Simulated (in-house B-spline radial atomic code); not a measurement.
# Hs⁷⁵⁺: a scan of exact exchange under G0W0

Question: is there a share of exact exchange at which G0W0 leaves the highest level of Hs⁷⁵⁺ where the start put it?

Program: an in-house B-spline radial atomic code, version 1. Level of theory: RPA, second order, AC-SOSEX and G0W0 (contour deformation) on a scalar-relativistic mean field, all electrons; no spin-orbit coupling, Breit or QED terms, no two-electron picture change. These are calculated values, not measurements, unless marked.

## (1) The system

* element: hassium (Z = 108)
* charge: +75
* electrons: 33
* configuration: [Ar] 3d10 4s2 4p3
* Hamiltonian: scalar-relativistic (spin-free one-electron X2C), finite nucleus
* shares of exact exchange: 0.00, 0.10, 0.20, 0.30, 0.40, 0.50, 0.60, 0.70, 0.80, 0.90, 1.00

Outer shells as boxes (Hund's rule):

Hs75+
```
[Ar] core
3d [↑↓][↑↓][↑↓][↑↓][↑↓]
4s [↑↓]
4p [↑ ][↑ ][↑ ]
```

## (2) 0 % exact exchange

The run's settings:

```ini
Z = 108
electrons = 33.0
configuration = [Ar] 3d10 4s2 4p3
hamiltonian = x2c
method = pbeh
lmax = 9
exact_exchange_fraction = 0.0
rms_radius = 5.966643181944908
spin_polarised = True
box_radius = 1.55
intervals = 58
```

Started as:

```console
$ python run_gw.py task.json out
```

One command runs all members of the session, one after another, from task.json.

The program writes no log. Results of the run, from its result record (rounded, main fields):

```text
status: converged
energies [hartree]:
  mean_field: -37176.21562
  exx_total: -37166.42863
  exchange: -443.9609676
  rpa: -3.3071624
  rpa_summed: -3.265257
  direct_second_order: -3.4153555
  second_order_exchange: 1.034334
  sosex: 1.015553
rpa_by_multipole [hartree]: [-0.794168, -1.26664, -0.516753, -0.334191, -0.166525, -0.0946933, -0.0475155, -0.0267598, -0.0123627, -0.00452234, -0.000997446, -0.000133808]
polarisability [bohr^3: independent particles, RPA]: [0.00523411, 0.0042889]
gap [hartree]: 21.22599
levels [hartree]:
  - {"name": "4p up", "occ": 1, "e": -226.4191, "sx": -7.432224, "vxc": -5.681425, "sc": -0.06400413, "z": 0.9967267, "qp": -228.2354, "tail": -0.001493001}
  - {"name": "4s down", "occ": 1, "e": -253.6508, "sx": -6.689089, "vxc": -5.490276, "sc": -0.2021295, "z": 0.9974138, "qp": -255.0532, "tail": -0.001463586}
  - {"name": "3d down", "occ": 1, "e": -390.0457, "sx": -15.26547, "vxc": -11.01599, "sc": 0.1703972, "z": 0.9976189, "qp": -394.1283, "tail": -0.003577818}
  - {"name": "4p down", "occ": 0, "e": -225.4957, "sx": -2.910433, "vxc": -4.757579, "sc": -0.1748314, "z": 0.9965538, "qp": -223.8248, "tail": -0.001494824}
```

It took 2.1 s on 1 thread, shared host.

In the record, exx_total is the Hartree-Fock functional on the start's orbitals, rpa_summed the RPA energy up to lmax and rpa the same with the tail beyond it, gap the smallest same-spin excitation energy of the start. For a level, e is the start's value, sx and sc the exchange and correlation self-energies, vxc the start's own term, z the quasi-particle weight, and qp = e + sx − vxc + sc + tail. Deeper levels of weight under 0.85 meet poles of the self-energy and are not shown.

Highest level 4p↑: -6161.177 eV in the start, -6210.601 eV after G0W0, weight 1.00.

The largest part of the RPA energy comes from multipole 1 (39 % of the sum).

## (3) 10 % exact exchange

Changes to the settings of step 2:

```diff
@@ -6,3 +6,3 @@
 lmax = 9
-exact_exchange_fraction = 0.0
+exact_exchange_fraction = 0.1
 rms_radius = 5.966643181944908
```

From the record:

```text
status: converged
energies [hartree]:
  mean_field: -37175.42559
  exx_total: -37166.43948
  exchange: -443.9608384
  rpa: -3.2989241
  rpa_summed: -3.2570356
  direct_second_order: -3.4060039
  second_order_exchange: 1.0314832
  sosex: 1.0129348
rpa_by_multipole [hartree]: [-0.792381, -1.26245, -0.515593, -0.333494, -0.166287, -0.094592, -0.0474802, -0.026745, -0.012357, -0.0045205, -0.0009971, -0.000133774]
polarisability [bohr^3: independent particles, RPA]: [0.00516321, 0.00424146]
gap [hartree]: 21.5914
levels [hartree]:
  - {"name": "4p up", "occ": 1, "e": -226.6003, "sx": -7.428923, "vxc": -5.859355, "sc": -0.06390199, "z": 0.9967904, "qp": -228.2353, "tail": -0.00149191}
  - {"name": "4s down", "occ": 1, "e": -253.7788, "sx": -6.684204, "vxc": -5.613443, "sc": -0.2010931, "z": 0.9974515, "qp": -255.0521, "tail": -0.001462496}
  - {"name": "3d down", "occ": 1, "e": -390.4792, "sx": -15.26553, "vxc": -11.44977, "sc": 0.1685256, "z": 0.9976526, "qp": -394.13, "tail": -0.003576656}
  - {"name": "4p down", "occ": 0, "e": -225.3188, "sx": -2.905567, "vxc": -4.574223, "sc": -0.1733885, "z": 0.9966238, "qp": -223.825, "tail": -0.001493009}
```

Wall time 2.2 s (1 thread, shared host).

Highest level 4p↑: -6166.109 eV in the start, -6210.598 eV after G0W0, weight 1.00.

## (4) 20 % exact exchange

Changes to the settings of step 3:

```diff
@@ -6,3 +6,3 @@
 lmax = 9
-exact_exchange_fraction = 0.1
+exact_exchange_fraction = 0.2
 rms_radius = 5.966643181944908
```

From the record:

```text
status: converged
energies [hartree]:
  mean_field: -37174.63671
  exx_total: -37166.44917
  exchange: -443.9607091
  rpa: -3.2907809
  rpa_summed: -3.2489092
  direct_second_order: -3.396777
  second_order_exchange: 1.0286785
  sosex: 1.0103553
rpa_by_multipole [hartree]: [-0.790603, -1.25834, -0.514444, -0.332805, -0.166051, -0.0944911, -0.047445, -0.0267302, -0.0123514, -0.00451866, -0.000996754, -0.00013374]
polarisability [bohr^3: independent particles, RPA]: [0.00509448, 0.00419524]
gap [hartree]: 21.95663
levels [hartree]:
  - {"name": "4p up", "occ": 1, "e": -226.7815, "sx": -7.425631, "vxc": -6.037234, "sc": -0.06379751, "z": 0.9968519, "qp": -228.2352, "tail": -0.001490819}
  - {"name": "4s down", "occ": 1, "e": -253.9067, "sx": -6.679331, "vxc": -5.736556, "sc": -0.2000702, "z": 0.9974883, "qp": -255.051, "tail": -0.001461408}
  - {"name": "3d down", "occ": 1, "e": -390.9128, "sx": -15.26559, "vxc": -11.88357, "sc": 0.1666835, "z": 0.9976852, "qp": -394.1317, "tail": -0.003575493}
  - {"name": "4p down", "occ": 0, "e": -225.142, "sx": -2.900712, "vxc": -4.391179, "sc": -0.1719761, "z": 0.9966914, "qp": -223.825, "tail": -0.001491197}
```

It took 2.2 s on 1 thread, shared host.

The 4p↑ level moves from -6171.039 to -6210.596 eV (weight 1.00).

## (5) 30 % exact exchange

Changes to the settings of step 4:

```diff
@@ -6,3 +6,3 @@
 lmax = 9
-exact_exchange_fraction = 0.2
+exact_exchange_fraction = 0.3
 rms_radius = 5.966643181944908
```

From the record:

```text
status: converged
energies [hartree]:
  mean_field: -37173.84897
  exx_total: -37166.45771
  exchange: -443.9605794
  rpa: -3.2827296
  rpa_summed: -3.2408748
  direct_second_order: -3.3876704
  second_order_exchange: 1.0259181
  sosex: 1.0078131
rpa_by_multipole [hartree]: [-0.788833, -1.25429, -0.513305, -0.332122, -0.165815, -0.0943905, -0.0474099, -0.0267154, -0.0123457, -0.00451682, -0.000996408, -0.000133706]
polarisability [bohr^3: independent particles, RPA]: [0.00502782, 0.0041502]
gap [hartree]: 22.32168
levels [hartree]:
  - {"name": "4p up", "occ": 1, "e": -226.9627, "sx": -7.422348, "vxc": -6.215063, "sc": -0.06369092, "z": 0.9969115, "qp": -228.2351, "tail": -0.001489727}
  - {"name": "4s down", "occ": 1, "e": -254.0345, "sx": -6.67447, "vxc": -5.859613, "sc": -0.1990606, "z": 0.9975242, "qp": -255.0499, "tail": -0.001460322}
  - {"name": "3d down", "occ": 1, "e": -391.3464, "sx": -15.26564, "vxc": -12.3174, "sc": 0.16487, "z": 0.9977169, "qp": -394.1333, "tail": -0.003574329}
  - {"name": "4p down", "occ": 0, "e": -224.9655, "sx": -2.895869, "vxc": -4.208446, "sc": -0.1705931, "z": 0.9967567, "qp": -223.825, "tail": -0.001489388}
```

Wall time 2.2 s (1 thread, shared host).

Highest level 4p↑: -6175.969 eV in the start, -6210.594 eV after G0W0, weight 1.00.

## (6) 40 % exact exchange

Changes to the settings of step 5:

```diff
@@ -6,3 +6,3 @@
 lmax = 9
-exact_exchange_fraction = 0.3
+exact_exchange_fraction = 0.4
 rms_radius = 5.966643181944908
```

From the record:

```text
status: converged
energies [hartree]:
  mean_field: -37173.06239
  exx_total: -37166.46509
  exchange: -443.9604501
  rpa: -3.2747676
  rpa_summed: -3.2329296
  direct_second_order: -3.3786799
  second_order_exchange: 1.0232002
  sosex: 1.0053068
rpa_by_multipole [hartree]: [-0.787071, -1.2503, -0.512176, -0.331447, -0.165581, -0.0942902, -0.0473748, -0.0267007, -0.01234, -0.00451498, -0.000996063, -0.000133672]
polarisability [bohr^3: independent particles, RPA]: [0.00496314, 0.00410628]
gap [hartree]: 22.68654
levels [hartree]:
  - {"name": "4p up", "occ": 1, "e": -227.1438, "sx": -7.419074, "vxc": -6.392841, "sc": -0.06358243, "z": 0.9969691, "qp": -228.2351, "tail": -0.001488636}
  - {"name": "4s down", "occ": 1, "e": -254.1622, "sx": -6.66962, "vxc": -5.982615, "sc": -0.198064, "z": 0.9975593, "qp": -255.0488, "tail": -0.001459236}
  - {"name": "3d down", "occ": 1, "e": -391.78, "sx": -15.2657, "vxc": -12.75125, "sc": 0.1630843, "z": 0.9977476, "qp": -394.1349, "tail": -0.003573163}
  - {"name": "4p down", "occ": 0, "e": -224.7891, "sx": -2.891037, "vxc": -4.026022, "sc": -0.1692385, "z": 0.9968199, "qp": -223.8248, "tail": -0.00148758}
```

Run time: 2.2 s. Hardware: 1 thread, shared host.

G0W0 moves 4p↑ down by 29.7 eV, to -6210.593 eV.

## (7) 50 % exact exchange

Changes to the settings of step 6:

```diff
@@ -6,3 +6,3 @@
 lmax = 9
-exact_exchange_fraction = 0.4
+exact_exchange_fraction = 0.5
 rms_radius = 5.966643181944908
```

From the record:

```text
status: converged
energies [hartree]:
  mean_field: -37172.27695
  exx_total: -37166.47132
  exchange: -443.9603207
  rpa: -3.266892
  rpa_summed: -3.2250708
  direct_second_order: -3.3698016
  second_order_exchange: 1.0205231
  sosex: 1.0028351
rpa_by_multipole [hartree]: [-0.785318, -1.24638, -0.511057, -0.330777, -0.165349, -0.0941902, -0.0473399, -0.0266859, -0.0123343, -0.00451314, -0.000995718, -0.000133639]
polarisability [bohr^3: independent particles, RPA]: [0.00490034, 0.00406345]
gap [hartree]: 23.05122
levels [hartree]:
  - {"name": "4p up", "occ": 1, "e": -227.3249, "sx": -7.415809, "vxc": -6.570569, "sc": -0.06347221, "z": 0.9970249, "qp": -228.2351, "tail": -0.001487545}
  - {"name": "4s down", "occ": 1, "e": -254.2899, "sx": -6.664782, "vxc": -6.105563, "sc": -0.1970802, "z": 0.9975936, "qp": -255.0477, "tail": -0.001458152}
  - {"name": "3d down", "occ": 1, "e": -392.2136, "sx": -15.26576, "vxc": -13.18513, "sc": 0.1613258, "z": 0.9977774, "qp": -394.1365, "tail": -0.003571996}
  - {"name": "4p down", "occ": 0, "e": -224.6128, "sx": -2.886217, "vxc": -3.843906, "sc": -0.1679113, "z": 0.996881, "qp": -223.8245, "tail": -0.001485774}
```

Run time: 2.2 s. Hardware: 1 thread, shared host.

Highest level 4p↑: -6185.826 eV in the start, -6210.594 eV after G0W0, weight 1.00.

## (8) 60 % exact exchange

Changes to the settings of step 7:

```diff
@@ -6,3 +6,3 @@
 lmax = 9
-exact_exchange_fraction = 0.5
+exact_exchange_fraction = 0.6
 rms_radius = 5.966643181944908
```

From the record:

```text
status: converged
energies [hartree]:
  mean_field: -37171.49265
  exx_total: -37166.4764
  exchange: -443.9601915
  rpa: -3.2591004
  rpa_summed: -3.217296
  direct_second_order: -3.3610319
  second_order_exchange: 1.0178855
  sosex: 1.0003969
rpa_by_multipole [hartree]: [-0.783573, -1.24251, -0.509948, -0.330114, -0.165117, -0.0940905, -0.047305, -0.0266712, -0.0123287, -0.00451131, -0.000995374, -0.000133605]
polarisability [bohr^3: independent particles, RPA]: [0.00483935, 0.00402166]
gap [hartree]: 23.41571
levels [hartree]:
  - {"name": "4p up", "occ": 1, "e": -227.506, "sx": -7.412553, "vxc": -6.748247, "sc": -0.06336046, "z": 0.997079, "qp": -228.2351, "tail": -0.001486454}
  - {"name": "4s down", "occ": 1, "e": -254.4176, "sx": -6.659955, "vxc": -6.228456, "sc": -0.1961089, "z": 0.9976271, "qp": -255.0466, "tail": -0.001457069}
  - {"name": "3d down", "occ": 1, "e": -392.6472, "sx": -15.26582, "vxc": -13.61903, "sc": 0.1595936, "z": 0.9978061, "qp": -394.138, "tail": -0.003570828}
  - {"name": "4p down", "occ": 0, "e": -224.4368, "sx": -2.881409, "vxc": -3.662098, "sc": -0.1666104, "z": 0.99694, "qp": -223.8242, "tail": -0.00148397}
```

Run time: 2.2 s. Hardware: 1 thread, shared host.

G0W0 moves 4p↑ down by 19.8 eV, to -6210.594 eV.

## (9) 70 % exact exchange

Changes to the settings of step 8:

```diff
@@ -6,3 +6,3 @@
 lmax = 9
-exact_exchange_fraction = 0.6
+exact_exchange_fraction = 0.7
 rms_radius = 5.966643181944908
```

From the record:

```text
status: converged
energies [hartree]:
  mean_field: -37170.70949
  exx_total: -37166.48033
  exchange: -443.9600623
  rpa: -3.2513903
  rpa_summed: -3.2096027
  direct_second_order: -3.3523671
  second_order_exchange: 1.0152859
  sosex: 0.99799094
rpa_by_multipole [hartree]: [-0.781836, -1.2387, -0.508848, -0.329457, -0.164887, -0.0939911, -0.0472701, -0.0266565, -0.012323, -0.00450948, -0.000995029, -0.000133571]
polarisability [bohr^3: independent particles, RPA]: [0.00478007, 0.00398087]
gap [hartree]: 23.78002
levels [hartree]:
  - {"name": "4p up", "occ": 1, "e": -227.687, "sx": -7.409306, "vxc": -6.925876, "sc": -0.06324731, "z": 0.9971315, "qp": -228.2352, "tail": -0.001485362}
  - {"name": "4s down", "occ": 1, "e": -254.5451, "sx": -6.65514, "vxc": -6.351294, "sc": -0.1951499, "z": 0.9976599, "qp": -255.0456, "tail": -0.001455986}
  - {"name": "3d down", "occ": 1, "e": -393.0809, "sx": -15.26588, "vxc": -14.05295, "sc": 0.157887, "z": 0.9978338, "qp": -394.1395, "tail": -0.003569658}
  - {"name": "4p down", "occ": 0, "e": -224.2608, "sx": -2.876612, "vxc": -3.480595, "sc": -0.1653351, "z": 0.9969972, "qp": -223.8237, "tail": -0.001482168}
```

Wall time 2.2 s (1 thread, shared host).

The 4p↑ level moves from -6195.680 to -6210.596 eV (weight 1.00).

## (10) 80 % exact exchange

Changes to the settings of step 9:

```diff
@@ -6,3 +6,3 @@
 lmax = 9
-exact_exchange_fraction = 0.7
+exact_exchange_fraction = 0.8
 rms_radius = 5.966643181944908
```

From the record:

```text
status: converged
energies [hartree]:
  mean_field: -37169.92748
  exx_total: -37166.48312
  exchange: -443.9599331
  rpa: -3.2437594
  rpa_summed: -3.2019886
  direct_second_order: -3.343804
  second_order_exchange: 1.0127228
  sosex: 0.9956162
rpa_by_multipole [hartree]: [-0.780107, -1.23494, -0.507758, -0.328807, -0.164658, -0.093892, -0.0472354, -0.0266419, -0.0123174, -0.00450765, -0.000994685, -0.000133537]
polarisability [bohr^3: independent particles, RPA]: [0.00472243, 0.00394105]
gap [hartree]: 24.14415
levels [hartree]:
  - {"name": "4p up", "occ": 1, "e": -227.8681, "sx": -7.406068, "vxc": -7.103455, "sc": -0.06313293, "z": 0.9971823, "qp": -228.2353, "tail": -0.001484271}
  - {"name": "4s down", "occ": 1, "e": -254.6726, "sx": -6.650336, "vxc": -6.474078, "sc": -0.1942029, "z": 0.9976919, "qp": -255.0445, "tail": -0.001454905}
  - {"name": "3d down", "occ": 1, "e": -393.5146, "sx": -15.26593, "vxc": -14.4869, "sc": 0.1562051, "z": 0.9978603, "qp": -394.141, "tail": -0.003568486}
  - {"name": "4p down", "occ": 0, "e": -224.0851, "sx": -2.871827, "vxc": -3.299398, "sc": -0.1640844, "z": 0.9970526, "qp": -223.8231, "tail": -0.001480368}
```

It took 2.2 s on 1 thread, shared host.

The 4p↑ level moves from -6200.606 to -6210.598 eV (weight 1.00).

## (11) 90 % exact exchange

Changes to the settings of step 10:

```diff
@@ -6,3 +6,3 @@
 lmax = 9
-exact_exchange_fraction = 0.8
+exact_exchange_fraction = 0.9
 rms_radius = 5.966643181944908
```

From the record:

```text
status: converged
energies [hartree]:
  mean_field: -37169.14661
  exx_total: -37166.48477
  exchange: -443.959804
  rpa: -3.2362055
  rpa_summed: -3.1944515
  direct_second_order: -3.3353394
  second_order_exchange: 1.0101951
  sosex: 0.99327164
rpa_by_multipole [hartree]: [-0.778386, -1.23123, -0.506677, -0.328162, -0.16443, -0.0937933, -0.0472007, -0.0266272, -0.0123117, -0.00450582, -0.000994342, -0.000133503]
polarisability [bohr^3: independent particles, RPA]: [0.00466638, 0.00390215]
gap [hartree]: 24.5081
levels [hartree]:
  - {"name": "4p up", "occ": 1, "e": -228.049, "sx": -7.402839, "vxc": -7.280986, "sc": -0.06301744, "z": 0.9972316, "qp": -228.2354, "tail": -0.001483181}
  - {"name": "4s down", "occ": 1, "e": -254.8, "sx": -6.645544, "vxc": -6.596809, "sc": -0.1932678, "z": 0.9977231, "qp": -255.0435, "tail": -0.001453825}
  - {"name": "3d down", "occ": 1, "e": -393.9483, "sx": -15.26599, "vxc": -14.92088, "sc": 0.1545472, "z": 0.9978853, "qp": -394.1424, "tail": -0.003567311}
  - {"name": "4p down", "occ": 0, "e": -223.9095, "sx": -2.867053, "vxc": -3.118504, "sc": -0.1628575, "z": 0.9971063, "qp": -223.8224, "tail": -0.00147857}
```

It took 2.2 s on 1 thread, shared host.

Highest level 4p↑: -6205.531 eV in the start, -6210.602 eV after G0W0, weight 1.00.

## (12) 100 % exact exchange

Changes to the settings of step 11:

```diff
@@ -6,3 +6,3 @@
 lmax = 9
-exact_exchange_fraction = 0.9
+exact_exchange_fraction = 1.0
 rms_radius = 5.966643181944908
```

From the record:

```text
status: converged
energies [hartree]:
  mean_field: -37168.36687
  exx_total: -37166.48527
  exchange: -443.959675
  rpa: -3.2287266
  rpa_summed: -3.1869893
  direct_second_order: -3.3269704
  second_order_exchange: 1.0077015
  sosex: 0.99095628
rpa_by_multipole [hartree]: [-0.776674, -1.22758, -0.505605, -0.327522, -0.164203, -0.0936948, -0.0471661, -0.0266126, -0.0123061, -0.00450399, -0.000993998, -0.00013347]
polarisability [bohr^3: independent particles, RPA]: [0.00461183, 0.00386415]
gap [hartree]: 24.87186
levels [hartree]:
  - {"name": "4p up", "occ": 1, "e": -228.23, "sx": -7.399619, "vxc": -7.458468, "sc": -0.06290097, "z": 0.9972797, "qp": -228.2355, "tail": -0.00148209}
  - {"name": "4s down", "occ": 1, "e": -254.9274, "sx": -6.640762, "vxc": -6.719485, "sc": -0.1923442, "z": 0.9977537, "qp": -255.0425, "tail": -0.001452746}
  - {"name": "3d down", "occ": 1, "e": -394.382, "sx": -15.26605, "vxc": -15.35488, "sc": 0.1529122, "z": 0.9979083, "qp": -394.1438, "tail": -0.003566132}
  - {"name": "4p down", "occ": 0, "e": -223.734, "sx": -2.86229, "vxc": -2.937913, "sc": -0.1616536, "z": 0.9971583, "qp": -223.8216, "tail": -0.001476773}
```

Run time: 2.2 s. Hardware: 1 thread, shared host.

The 4p↑ level moves from -6210.455 to -6210.606 eV (weight 1.00).

## (13) The members side by side

| share | level | mean field (eV) | G0W0 (eV) | weight | RPA (hartree) | RPA+SOSEX (hartree) | α RPA (bohr³) | time | miss (eV) |
| --- | --- | --- | --- | --- | --- | --- | --- | --- | --- |
| 0.00 | 4p↑ | -6161.177 | -6210.601 | 0.997 | -3.30716 | -2.29161 | 0.004289 | 2.1 s | +231 |
| 0.10 | 4p↑ | -6166.109 | -6210.598 | 0.997 | -3.29892 | -2.28599 | 0.004241 | 2.2 s | +231 |
| 0.20 | 4p↑ | -6171.039 | -6210.596 | 0.997 | -3.29078 | -2.28043 | 0.004195 | 2.2 s | +231 |
| 0.30 | 4p↑ | -6175.969 | -6210.594 | 0.997 | -3.28273 | -2.27492 | 0.004150 | 2.2 s | +231 |
| 0.40 | 4p↑ | -6180.898 | -6210.593 | 0.997 | -3.27477 | -2.26946 | 0.004106 | 2.2 s | +231 |
| 0.50 | 4p↑ | -6185.826 | -6210.594 | 0.997 | -3.26689 | -2.26406 | 0.004063 | 2.2 s | +231 |
| 0.60 | 4p↑ | -6190.753 | -6210.594 | 0.997 | -3.25910 | -2.25870 | 0.004022 | 2.2 s | +231 |
| 0.70 | 4p↑ | -6195.680 | -6210.596 | 0.997 | -3.25139 | -2.25340 | 0.003981 | 2.2 s | +231 |
| 0.80 | 4p↑ | -6200.606 | -6210.598 | 0.997 | -3.24376 | -2.24814 | 0.003941 | 2.2 s | +231 |
| 0.90 | 4p↑ | -6205.531 | -6210.602 | 0.997 | -3.23621 | -2.24293 | 0.003902 | 2.2 s | +231 |
| 1.00 | 4p↑ | -6210.455 | -6210.606 | 0.997 | -3.22873 | -2.23777 | 0.003864 | 2.2 s | +231 |

The miss is the G0W0 removal energy (the level with its sign changed) less the tabulated theoretical ionisation energy, 5980.0 ± 100 eV. Times are single runs on a shared host.

## (14) Results

| quantity | value |
| --- | --- |
| highest level, mean field (range over the runs) | -6210.455 to -6161.177 eV |
| highest level, G0W0 (range over the runs) | -6210.606 to -6210.593 eV |
| RPA correlation energy | -3.307 to -3.229 hartree |
| RPA+SOSEX | -2.2916 to -2.2378 hartree |
| tabulated theoretical ionisation energy (4p shell) | 5980.0 ± 100 eV (NIST Atomic Spectra Database, ionization energies) |
| G0W0 removal energy less that value | +231 eV |

What this shows: G0W0 turns a spread of 49.3 eV among the starts into one of 0.012 eV, 0.025 % of it. Between 0 and 100 % exact exchange the correction keeps its sign; it is smallest at 100 % (-0.15 eV). The RPA energy is largest in size at 0 % exact exchange and smallest at 100 % exact exchange, 2.4 % apart; over the runs it loosely follows the gap of the start, as smaller excitation energies give more correlation. All runs miss the tabulated theoretical ionisation energy, 5980.0 ± 100 eV, by about +231 eV (+3.9 %), far more than they differ among themselves. Spin-orbit coupling is left out: in so heavy and highly charged an ion the half-filled shell is really jj-coupled, so the high-spin state computed here is a model and the comparison is rough. Spin-orbit coupling, which splits the 4p shell strongly in so heavy an element, is left out.
